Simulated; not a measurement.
Debugging a single point of SrCaZrTiO6, space group F-43m (Python API).

The script, `srcazrtio6.py`:
```python
"""SCF run for SrCaZrTiO6."""

import sys

import dft as az
import numpy as np

crystal = (
    az.Lattice.fcc(8.09487)
    .space_group(216)
    .atom("Sr", [0.25, 0.25, 0.75])
    .atom("Ca", [0.25, 0.25, 0.25])
    .atom("Zr", [0.5, 0.0, 0.0])
    .atom("Ti", [0.0, 0.0, 0.0])
    .atom("O", [0.24214, 0.0, 0.0])
    .primitive()
)

# settings of the run
calc = (
    crystal.calculation()
    .occupations(az.OccupationsMethod.FIXED)  # whole-number filling, right only where there is a gap
    .kpoints(density=2.3)
    .functional("pbe")
    .basis(450)  # plane waves up to this kinetic energy
    .forces()  # minus the gradient of the free energy
    .stress()  # GPa
)
try:
    done = calc.run(threads=1, pin="off")
except az.NonConvergedError as error:
    sys.exit(f"no convergence: {error}")
except az.RefusalError as error:
    sys.exit(f"input refused: {error}")
report = done.report

for key in ("converged", "n_iterations", "n_electrons", "n_kpoints", "n_pw", "n_symmetry_ops", "energy", "fermi_energy_ev"):
    print(f"{key:18s} {report[key]}")

# forces, one row an atom
print("forces (eV/A)")
for site, force in zip(done.lattice.sites, report["forces_ev_ang"]):
    print(f"  {site.symbol:2s} {force[0]:9.4f} {force[1]:9.4f} {force[2]:9.4f}")

# pressure is a third of the trace
stress = np.array(report["stress_gpa"])
print(f"pressure {np.trace(stress) / 3:.3f} GPa")
print("stress tensor, GPa, positive in compression")
print(np.round(stress, 3) + 0.0)
```

`python srcazrtio6.py` gives:
```text
converged          True
n_iterations       7
n_electrons        80.0
n_kpoints          8
n_pw               2891
n_symmetry_ops     24
Traceback (most recent call last):
  File "srcazrtio6.py", line 38, in <module>
    print(f"{key:18s} {report[key]}")
                       ~~~~~~^^^^^
KeyError: 'energy'
```

What is wrong, and how is it mended?

The fault: the report has no such key (the free energy stands under free_energy_ev). The correction:

```diff
--- before
+++ after
@@ -36,3 +36,3 @@
 
-for key in ("converged", "n_iterations", "n_electrons", "n_kpoints", "n_pw", "n_symmetry_ops", "energy", "fermi_energy_ev"):
+for key in ("converged", "n_iterations", "n_electrons", "n_kpoints", "n_pw", "n_symmetry_ops", "free_energy_ev", "fermi_energy_ev"):
     print(f"{key:18s} {report[key]}")
```

The mended script runs so:

```console
$ python srcazrtio6.py
converged          True
n_iterations       7
n_electrons        80.0
n_kpoints          8
n_pw               2891
n_symmetry_ops     24
free_energy_ev     -15465.7890315737
fermi_energy_ev    8.824726505683417
forces (eV/A)
  Sr   -0.0000   -0.0000   -0.0000
  Ca    0.0000    0.0000    0.0000
  Zr    0.0000    0.0000    0.0000
  Ti    0.0000    0.0000    0.0000
  O     0.2197   -0.0000   -0.0000
  O     0.0000    0.0000    0.2197
  O    -0.0000   -0.0000   -0.2197
  O     0.0000    0.2197    0.0000
  O    -0.0000   -0.2197   -0.0000
  O    -0.2197    0.0000    0.0000
pressure -2.093 GPa
stress tensor, GPa, positive in compression
[[-2.093  0.     0.   ]
 [ 0.    -2.093  0.   ]
 [ 0.     0.    -2.093]]
```

Absolute energies stand on the zero of these potentials, so only differences at equal settings mean something. Spin is left out of this run. With fixed filling the reported Fermi level is the top filled level among the k-points of the SCF. An absolute Fermi energy rests on an arbitrary zero of the periodic potential and has no direct meaning. The structure comes from a database of computed cells and needn't be a stable or known phase. Wall time of the script: 6.9 s on 1 thread of Arm Neoverse V1, with other jobs on the host, peak memory 0.46 GiB.

(Lines on the test bed's own set-up are left out of the output.)
